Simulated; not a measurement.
# C₂H₈Ge: single points with varied inputs

How do the results and run time of C₂H₈Ge respond when the settings are drawn wide?

Method: the settings change from run to run; program: unnamed code, Gaussian basis.

## (1) The relaxed structure

The geometry comes from an earlier relaxation with PBE0-D4 in a triple-zeta def2 set; it is a stationary point, not always the lowest conformer.

SMILES `C[CH2][GeH3]`, 11 atoms, charge 0, spin multiplicity 1.

Atoms are counted from 1 here; the program's logs count them from 0.

Bond lengths: C1–C2 1.522 Å, C1–H4 1.093 Å, C1–H5 1.094 Å, C1–H6 1.093 Å, C2–Ge3 1.960 Å, C2–H7 1.093 Å, C2–H8 1.093 Å, Ge3–H9 1.541 Å, Ge3–H10 1.541 Å, Ge3–H11 1.540 Å. Angles: C2–C1–H4 111.5°, C2–C1–H5 111.5°, C2–C1–H6 111.5°, H4–C1–H5 107.4°, H4–C1–H6 107.3°, H5–C1–H6 107.4°, C1–C2–Ge3 113.0°, C1–C2–H7 110.8°, C1–C2–H8 110.8°, Ge3–C2–H7 107.7°, Ge3–C2–H8 107.7°, H7–C2–H8 106.6°, C2–Ge3–H9 110.0°, C2–Ge3–H10 110.0°, C2–Ge3–H11 111.1°, H9–Ge3–H10 108.2°, H9–Ge3–H11 108.7°, H10–Ge3–H11 108.7°.

## (2) r2SCANh/x2c-TZVPPall

Set apart from the defaults: atoms shaken by 0.03 Å, D3(BJ) with three-body dispersion, the search for lower states set to light.

Input file in.yaml:

```yaml
crystal:
  periodic: [false, false, false]
  atoms:
    - {symbol: C, position_ang: [-0.774565, 1.145457, -0.347312]}
    - {symbol: C, position_ang: [-0.415484, -0.288140, -0.484123]}
    - {symbol: Ge, position_ang: [1.048457, -0.866246, 0.674108]}
    - {symbol: H, position_ang: [0.064476, 1.766149, -0.567619]}
    - {symbol: H, position_ang: [-1.587409, 1.410037, -1.038038]}
    - {symbol: H, position_ang: [-1.073917, 1.432108, 0.654022]}
    - {symbol: H, position_ang: [-0.121465, -0.596835, -1.560512]}
    - {symbol: H, position_ang: [-1.294325, -0.960406, -0.283676]}
    - {symbol: H, position_ang: [0.659140, -0.640274, 2.072629]}
    - {symbol: H, position_ang: [2.274981, -0.069468, 0.335723]}
    - {symbol: H, position_ang: [1.320154, -2.427383, 0.492665]}
basis:
  gaussian: {orbitals: x2c-TZVPPall}
hamiltonian: {xc: {name: r2SCANh}, dispersion: d3bjatm}
scf: {lower_state_search: light}
output: {forces: true}
```

Started as:

```
$ dft run in.yaml --threads 4 --pin off --events-out ev --progress --plain --max-ram 10444MiB
```

Standard output:

```text
Functional definition: r2SCANh
  name "r2SCANh"
  cite "Bursch, Neugebauer, Ehlert & Grimme, J. Chem. Phys. 156, 134105 (2022) doi:10.1063/5.0086040"
  cite "Furness, Kaplan, Ning, Perdew & Sun, J. Phys. Chem. Lett. 11, 8208 (2020) doi:10.1021/acs.jpclett.0c02405"
  cite "Furness, Kaplan, Ning, Perdew & Sun, J. Phys. Chem. Lett. 11, 9248 (2020) doi:10.1021/acs.jpclett.0c03077"
  parent r2scan
  parameter a = 0.1
  parameter k0 = 0.174
  parameter k1 = 0.065
  parameter a1 = 4.9479
  exchange = (1 - a)*r2scan_x(k0 = k0, k1 = k1, a1 = a1) + a*exact_x
  correlation = r2scan_c
1223 factors; their error is unknown
mean field evaluation 1: about -59306.3423 eV, gradient 6.2e1 eV
mean field evaluation 2: about -59297.0256 eV, gradient 8.4e1 eV
mean field evaluation 4: about -59314.9838 eV, gradient 3.2e0 eV
mean field evaluation 8: about -59315.0534 eV, gradient 7.4e-2 eV
mean field evaluation 16: about -59315.0534 eV, gradient 2.3e-5 eV
mean field -59315.05341133 eV, -2179.7880076790 hartree, gradient 2.3e-5 eV, S^2 0.000000; 0 other end points of the search recorded, 0 dependent functions left out
the calculation of the forces begins
reference -59315.05342304 eV, -2179.7880081095 hartree; 26, 26 occupied and 196, 196 virtual orbitals, 1223 factors
Total energy: -59315.10824890 eV, -2179.7900229226 hartree
Relativity: scalar
Atom 0 at    -0.774565     1.145457    -0.347312 Å, force    -0.704914     0.518186    -0.357818 eV/Å
Atom 1 at    -0.415484    -0.288140    -0.484123 Å, force    -0.235039    -2.452282    -1.427040 eV/Å
Atom 2 at     1.048457    -0.866246     0.674108 Å, force    -0.147904    -1.307339    -1.032286 eV/Å
Atom 3 at     0.064476     1.766149    -0.567619 Å, force     0.637173     0.582918    -0.358104 eV/Å
Atom 4 at    -1.587409     1.410037    -1.038038 Å, force     0.178668     0.086293     0.225321 eV/Å
Atom 5 at    -1.073917     1.432108     0.654022 Å, force    -0.223643    -0.186949     0.259622 eV/Å
Atom 6 at    -0.121465    -0.596835    -1.560512 Å, force    -0.361094     0.782460     1.562200 eV/Å
Atom 7 at    -1.294325    -0.960406    -0.283676 Å, force     0.722849     0.608273     0.016876 eV/Å
Atom 8 at     0.659140    -0.640274     2.072629 Å, force    -0.201121     0.200852     1.103187 eV/Å
Atom 9 at     2.274981    -0.069468     0.335723 Å, force     0.431660     0.167975    -0.052313 eV/Å
Atom 10 at     1.320154    -2.427383     0.492665 Å, force    -0.096634     0.999615     0.060353 eV/Å
Dipole moment:    -0.116844     0.087462    -0.079418 e Å
```

Run time: 4.8 s. Hardware: 4 threads of Arm Neoverse V2, shared host; peak memory 0.59 GiB.

Largest force 2.847 eV/Å, dipole 0.80 D.

## (3) r2SCAN/cc-pVDZ

Set apart from the defaults: unrestricted orbitals, finite nuclei.

Input file in.yaml:

```yaml
crystal:
  periodic: [false, false, false]
  atoms:
    - {symbol: C, position_ang: [-0.776669, 1.150718, -0.363121]}
    - {symbol: C, position_ang: [-0.433720, -0.325670, -0.503252]}
    - {symbol: Ge, position_ang: [1.029299, -0.888377, 0.673541]}
    - {symbol: H, position_ang: [0.079538, 1.785876, -0.605055]}
    - {symbol: H, position_ang: [-1.594742, 1.436370, -1.030212]}
    - {symbol: H, position_ang: [-1.085539, 1.395497, 0.656551]}
    - {symbol: H, position_ang: [-0.142417, -0.561238, -1.530574]}
    - {symbol: H, position_ang: [-1.302036, -0.949806, -0.274735]}
    - {symbol: H, position_ang: [0.650420, -0.634196, 2.145366]}
    - {symbol: H, position_ang: [2.302319, -0.080055, 0.356577]}
    - {symbol: H, position_ang: [1.338745, -2.386121, 0.495314]}
basis:
  gaussian: {orbitals: cc-pVDZ, nuclear_model: gaussian}
magnetization: {spin_polarized: true, initial_magnetization: 0}
hamiltonian: {xc: {name: r2SCAN}}
output: {forces: true}
```

Same command.

Standard output:

```text
Functional definition: r2SCAN
  name "r2SCAN"
  cite "Furness, Kaplan, Ning, Perdew & Sun, J. Phys. Chem. Lett. 11, 8208 (2020) doi:10.1021/acs.jpclett.0c02405"
  cite "Furness, Kaplan, Ning, Perdew & Sun, J. Phys. Chem. Lett. 11, 9248 (2020) doi:10.1021/acs.jpclett.0c03077"
  parent r2scan
  parameter k0 = 0.174
  parameter k1 = 0.065
  parameter a1 = 4.9479
  exchange = r2scan_x(k0 = k0, k1 = k1, a1 = a1)
  correlation = r2scan_c
1199 factors; their error is unknown
mean field evaluation 1: about -58712.6644 eV, gradient 3.7e1 eV
mean field evaluation 2: about -58704.1619 eV, gradient 5.3e1 eV
mean field evaluation 4: about -58719.7583 eV, gradient 1.9e0 eV
mean field evaluation 8: about -58719.7552 eV, gradient 2.5e-2 eV
mean field -58719.75516073 eV, -2157.9112004773 hartree, gradient 1.9e-5 eV, S^2 0.000000; 0 other end points of the search recorded, 0 dependent functions left out
the calculation of the forces begins
reference -58719.75517263 eV, -2157.9112009147 hartree; 26, 26 occupied and 69, 69 virtual orbitals, 1199 factors
Total energy: -58719.75517263 eV, -2157.9112009147 hartree
Atom 0 at    -0.776669     1.150718    -0.363121 Å, force     0.032370    -0.136828    -0.012418 eV/Å
Atom 1 at    -0.433720    -0.325670    -0.503252 Å, force     0.139912     0.107705     0.162456 eV/Å
Atom 2 at     1.029299    -0.888377     0.673541 Å, force     0.076823    -0.040781     0.058266 eV/Å
Atom 3 at     0.079538     1.785876    -0.605055 Å, force     0.246853     0.194006    -0.070843 eV/Å
Atom 4 at    -1.594742     1.436370    -1.030212 Å, force    -0.237161     0.089100    -0.191414 eV/Å
Atom 5 at    -1.085539     1.395497     0.656551 Å, force    -0.093262     0.080049     0.297478 eV/Å
Atom 6 at    -0.142417    -0.561238    -1.530574 Å, force     0.094396    -0.086138    -0.319036 eV/Å
Atom 7 at    -1.302036    -0.949806    -0.274735 Å, force    -0.265368    -0.206715     0.070550 eV/Å
Atom 8 at     0.650420    -0.634196     2.145366 Å, force    -0.003629     0.003776     0.009033 eV/Å
Atom 9 at     2.302319    -0.080055     0.356577 Å, force     0.007002     0.007327    -0.002473 eV/Å
Atom 10 at     1.338745    -2.386121     0.495314 Å, force     0.002064    -0.011499    -0.001599 eV/Å
Dipole moment:    -0.135916     0.052658    -0.109201 e Å
```

Wall time 3 s (4 threads of Arm Neoverse V2, shared host).

Largest force 0.344 eV/Å, dipole 0.87 D, ⟨S²⟩ 0.000.

## (4) PBE0-DH/x2c-TZVPPall

Set apart from the defaults: charge +1, multiplicity 2, high accuracy.

in.yaml, as its differences from that of step 3:

```diff
@@ -15,5 +15,7 @@
 basis:
-  gaussian: {orbitals: cc-pVDZ, nuclear_model: gaussian}
-magnetization: {spin_polarized: true, initial_magnetization: 0}
-hamiltonian: {xc: {name: r2SCAN}}
+  gaussian: {orbitals: x2c-TZVPPall}
+total_charge: 1
+magnetization: {spin_polarized: true, initial_magnetization: 1}
+hamiltonian: {xc: {name: PBE0-DH}}
+accuracy: high
 output: {forces: true}
```

The command is unchanged.

Standard output:

```text
Functional definition: PBE0-DH
  name "PBE0-DH"
  cite "Brémond & Adamo, J. Chem. Phys. 135, 024106 (2011) doi:10.1063/1.3604569"
  cite "Perdew, Burke & Ernzerhof, Phys. Rev. Lett. 77, 3865 (1996) doi:10.1103/PhysRevLett.77.3865"
  parameter a = 1/2
  parameter c = 1/8
  exchange = (1 - a)*pbe_x + a*exact_x
  correlation = (1 - c)*pbe_c + c*(mp2_os + mp2_ss)
3942 factors; integrals over basis functions are off by at most 6.6e-9 eV
mean field evaluation 1: about -59278.2017 eV, gradient 4.9e1 eV
mean field evaluation 2: about -59278.2771 eV, gradient 4.9e1 eV
mean field evaluation 4: about -59289.5718 eV, gradient 1.0e1 eV
mean field evaluation 8: about -59290.3811 eV, gradient 1.0e0 eV
mean field evaluation 16: about -59291.4609 eV, gradient 6.5e-1 eV
mean field evaluation 32: about -59291.3148 eV, gradient 1.6e0 eV
mean field -59291.49135806 eV, -2178.9221181925 hartree, gradient 2.6e-8 eV, S^2 0.755684; 4 other end points of the search recorded, 0 dependent functions left out
11 core orbitals not correlated: weight in the atoms' cores, before any rotation towards them, 1.000 or more for the frozen orbitals, at most 0.000 for the correlated occupied ones
reference -59291.49136022 eV, -2178.9221182719 hartree; 15, 14 occupied and 196, 197 virtual orbitals, 3942 factors
second order -20.11872643 eV of doubles, -0.00000000 eV of singles
the calculation of the forces begins
Total energy: -59294.00620103 eV, -2179.0145369669 hartree
Relativity: scalar
Atom 0 at    -0.776669     1.150718    -0.363121 Å, force     2.039645    -0.866994     1.615415 eV/Å
Atom 1 at    -0.433720    -0.325670    -0.503252 Å, force    -4.241060     2.519920    -3.136446 eV/Å
Atom 2 at     1.029299    -0.888377     0.673541 Å, force     3.219829    -1.132270     2.622585 eV/Å
Atom 3 at     0.079538     1.785876    -0.605055 Å, force    -0.224124    -0.002700    -0.238016 eV/Å
Atom 4 at    -1.594742     1.436370    -1.030212 Å, force    -0.322056    -0.375775    -0.413731 eV/Å
Atom 5 at    -1.085539     1.395497     0.656551 Å, force    -0.252685    -0.012314    -0.207024 eV/Å
Atom 6 at    -0.142417    -0.561238    -1.530574 Å, force     0.994560    -0.264244     0.299722 eV/Å
Atom 7 at    -1.302036    -0.949806    -0.274735 Å, force     0.485664    -0.434767     0.850790 eV/Å
Atom 8 at     0.650420    -0.634196     2.145366 Å, force    -0.498793     0.174353    -0.525652 eV/Å
Atom 9 at     2.302319    -0.080055     0.356577 Å, force    -0.611599     0.136434    -0.403435 eV/Å
Atom 10 at     1.338745    -2.386121     0.495314 Å, force    -0.589382     0.258359    -0.464210 eV/Å
Dipole moment:    -0.456474     0.221615    -0.352922 e Å
```

Wall time 78 s (4 threads of Arm Neoverse V2, shared host); peak memory 1.8 GiB.

Largest force 5.846 eV/Å, ⟨S²⟩ 0.756.

## (5) PBE/cc-pVTZ-DK

Options: the search for lower states set to light.

in.yaml, as its differences from that of step 4:

```diff
@@ -15,7 +15,5 @@
 basis:
-  gaussian: {orbitals: x2c-TZVPPall}
-total_charge: 1
-magnetization: {spin_polarized: true, initial_magnetization: 1}
-hamiltonian: {xc: {name: PBE0-DH}}
-accuracy: high
+  gaussian: {orbitals: cc-pVTZ-DK}
+hamiltonian: {xc: {name: PBE}}
+scf: {lower_state_search: light}
 output: {forces: true}
```

Launched as before.

Standard output:

```text
Functional definition: PBE
  name "PBE"
  cite "Perdew, Burke & Ernzerhof, Phys. Rev. Lett. 77, 3865 (1996) doi:10.1103/PhysRevLett.77.3865"
  parent pbe
  parameter kappa = 0.804
  parameter beta = 0.06672455060314922
  exchange = pbe_x(kappa = kappa, mu = beta*pi^2/3)
  correlation = pbe_c(beta = beta)
1183 factors; their error is unknown
mean field evaluation 1: about -59294.8357 eV, gradient 7.2e1 eV
mean field evaluation 2: about -59269.3232 eV, gradient 1.2e2 eV
mean field evaluation 4: about -59306.4017 eV, gradient 6.4e0 eV
mean field evaluation 8: about -59306.5006 eV, gradient 3.0e-1 eV
mean field evaluation 16: about -59306.4826 eV, gradient 5.7e-4 eV
mean field -59306.48262805 eV, -2179.4730372029 hartree, gradient 4.2e-5 eV, S^2 0.000000; 0 other end points of the search recorded, 0 dependent functions left out
the calculation of the forces begins
reference -59306.48267040 eV, -2179.4730387594 hartree; 26, 26 occupied and 189, 189 virtual orbitals, 1183 factors
Total energy: -59306.48267040 eV, -2179.4730387594 hartree
Relativity: scalar
Atom 0 at    -0.776669     1.150718    -0.363121 Å, force     0.014926     0.001457     0.014265 eV/Å
Atom 1 at    -0.433720    -0.325670    -0.503252 Å, force    -0.016492     0.008085    -0.012785 eV/Å
Atom 2 at     1.029299    -0.888377     0.673541 Å, force     0.100173    -0.059840     0.073939 eV/Å
Atom 3 at     0.079538     1.785876    -0.605055 Å, force     0.156936     0.132366    -0.045841 eV/Å
Atom 4 at    -1.594742     1.436370    -1.030212 Å, force    -0.163883     0.063105    -0.131791 eV/Å
Atom 5 at    -1.085539     1.395497     0.656551 Å, force    -0.062699     0.058779     0.192006 eV/Å
Atom 6 at    -0.142417    -0.561238    -1.530574 Å, force     0.071025    -0.057743    -0.183382 eV/Å
Atom 7 at    -1.302036    -0.949806    -0.274735 Å, force    -0.148031    -0.131169     0.053829 eV/Å
Atom 8 at     0.650420    -0.634196     2.145366 Å, force    -0.000217     0.004401     0.035096 eV/Å
Atom 9 at     2.302319    -0.080055     0.356577 Å, force     0.031948     0.015177     0.000274 eV/Å
Atom 10 at     1.338745    -2.386121     0.495314 Å, force     0.016313    -0.034619     0.004389 eV/Å
Dipole moment:    -0.141555     0.053825    -0.114047 e Å
```

Run time: 2 s. Hardware: 4 threads of Arm Neoverse V2, shared host.

Largest force 0.220 eV/Å, dipole 0.91 D.

(Continued in part 2 of 2.)
